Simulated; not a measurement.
**Molecular dynamics of Ca8H15, charge -1**

The input (input.yaml):

```yaml
accuracy: low
crystal:
  lattice:
    - [-5.925, -3.581, 0.0]
    - [5.925, -3.581, 0.0]
    - [0.0, 0.0, 6.776]
  atoms:
    - { symbol: Ca, position: [0.25559005, 0.49441085, 0.10290612] }
    - { symbol: Ca, position: [0.99419622, 0.25620812, 0.61426847] }
    - { symbol: Ca, position: [0.01088812, 0.73911194, 0.4050165] }
    - { symbol: Ca, position: [0.74794724, 0.50787367, 0.8849885] }
    - { symbol: H, position: [0.19897517, 0.55102485, 0.42413362] }
    - { symbol: H, position: [0.05240034, 0.19075524, 0.92979345] }
    - { symbol: H, position: [0.94405184, 0.80594803, 0.07921509] }
    - { symbol: H, position: [0.796197, 0.44227269, 0.56795995] }
    - { symbol: H, position: [0.89051887, 0.85948116, 0.67872114] }
    - { symbol: H, position: [0.85100549, 0.38329728, 0.17515552] }
    - { symbol: H, position: [0.10732862, 0.14343306, 0.32322028] }
    - { symbol: Ca, position: [0.75395437, 0.99604585, 0.11727993] }
    - { symbol: Ca, position: [0.49379154, 0.75580381, 0.61426858] }
    - { symbol: Ca, position: [0.50194496, 0.24805487, 0.37648154] }
    - { symbol: Ca, position: [0.24212591, 0.00205249, 0.88498851] }
    - { symbol: H, position: [0.69671813, 0.05328175, 0.43387756] }
    - { symbol: H, position: [0.55924505, 0.69759986, 0.92979335] }
    - { symbol: H, position: [0.44472575, 0.30527417, 0.06381098] }
    - { symbol: H, position: [0.30772724, 0.95380306, 0.56796001] }
    - { symbol: H, position: [0.38480747, 0.36519236, 0.66850088] }
    - { symbol: H, position: [0.3667027, 0.89899466, 0.17515556] }
    - { symbol: H, position: [0.63744783, 0.11255197, 0.82820366] }
    - { symbol: H, position: [0.60656689, 0.6426714, 0.32322035] }
total_charge: -1
basis:
  ecutwfc: 500.0
kpoints:
  mp_grid: { grid: [2, 2, 2] }
hamiltonian:
  xc: r2scan
scf:
  occupations: { method: fermi_dirac, width: 0.05 }
  lower_state_search: "off"
md:
  timestep: 0.5
  n_steps: 270
  ensemble: nvt_langevin
  temperature: 1440.0
  initial_velocities: maxwell_boltzmann
  seed: 564516
  friction: 0.01
```

Run as:

```bash
$ dft run input.yaml --threads 2 --pin off --max-ram 5120MiB --backend cpu --events-out ev --progress --plain --runs-dir out
```

It goes on from the last frame of an earlier run, with new velocities.

Output, in part (step lines):

```
md step     0: t =     0.00 fs  T =  1377.4 K  F+E_penalty+E_count = -14820.22920700 eV  E_kin = 4.094957 eV  (8 SCF iters)
md step     1: t =     0.50 fs  T =  1381.7 K  F+E_penalty+E_count = -14820.20563021 eV  E_kin = 4.107763 eV  (6 SCF iters)
md step     2: t =     1.00 fs  T =  1343.8 K  F+E_penalty+E_count = -14820.14564718 eV  E_kin = 3.995117 eV  (6 SCF iters)
md step     3: t =     1.50 fs  T =  1296.3 K  F+E_penalty+E_count = -14820.05121290 eV  E_kin = 3.853973 eV  (6 SCF iters)
md step     4: t =     2.00 fs  T =  1315.3 K  F+E_penalty+E_count = -14819.92208695 eV  E_kin = 3.910281 eV  (6 SCF iters)
md step     5: t =     2.50 fs  T =  1266.2 K  F+E_penalty+E_count = -14819.75882152 eV  E_kin = 3.764299 eV  (5 SCF iters)
md step     6: t =     3.00 fs  T =  1162.4 K  F+E_penalty+E_count = -14819.56929677 eV  E_kin = 3.455916 eV  (5 SCF iters)
md step     7: t =     3.50 fs  T =  1143.2 K  F+E_penalty+E_count = -14819.35768395 eV  E_kin = 3.398842 eV  (5 SCF iters)
[... lines left out ...]
```

The steps, from the saved trajectory:

```tsv
time (fs)	T (K)	potential energy less start (eV)
0	1377	0.000
4.5	975	1.348
9	666	2.532
13.5	929	1.931
18	980	2.030
22.5	810	2.753
27	916	2.846
31.5	975	2.921
36	1034	3.078
40.5	828	3.465
45	926	3.665
49.5	954	3.250
54	943	2.952
58.5	1121	2.847
63	1044	3.297
67.5	998	3.546
72	1142	3.115
76.5	1078	3.483
81	1115	3.544
85.5	1294	3.065
90	1022	3.782
94.5	967	3.787
99	1287	2.873
103.5	1207	3.059
108	1094	3.814
112.5	1011	4.472
117	1251	3.801
121.5	1398	3.147
126	1304	3.578
130.5	1266	3.752
135	1364	3.547
```

All steps were run. The mean temperature of the second half is 18 % below the set value. A run of 0.14 ps of so small a system gives no equilibrium averages. Limits of this set-up: a small cell, in which the defect meets its images, a typed lattice constant that wasn't relaxed here, low accuracy level, charged cell in a uniform background, uncorrected.

Mean squared displacements from the first frame to the last, about the centre of mass: Ca 0.12 Å², H 0.17 Å².

Last frame:

```xyz
23
Lattice="-5.9250 -3.5810 0.0000 5.9250 -3.5810 0.0000 0.0000 0.0000 6.7760" Properties=species:S:1:pos:R:3
Ca 1.766 -2.567 0.618
Ca -4.241 -4.826 3.777
Ca 4.373 -2.958 2.779
Ca -1.500 -4.276 6.386
H 2.041 -2.901 2.745
H 1.194 -1.085 6.110
H -0.873 -6.089 0.706
H -2.069 -4.700 4.059
H -0.062 -6.444 4.806
H -2.514 -4.771 1.566
H -0.133 -1.143 2.406
Ca 1.403 -6.259 0.488
Ca 1.448 -4.504 4.059
Ca -1.401 -2.815 2.857
Ca -1.417 -0.737 6.044
H -3.724 -2.694 2.769
H 0.867 -4.330 6.432
H -0.374 -2.357 0.576
H 3.828 -4.747 4.102
H -0.243 -2.644 5.002
H 2.935 -4.534 1.689
H -3.150 -2.510 5.368
H 0.524 -4.256 1.851
```

Time of the run: 26 min on 2 threads of Intel(R) Xeon(R) Platinum 8488C (Sapphire Rapids), on a shared host, peak memory 0.99 GiB.
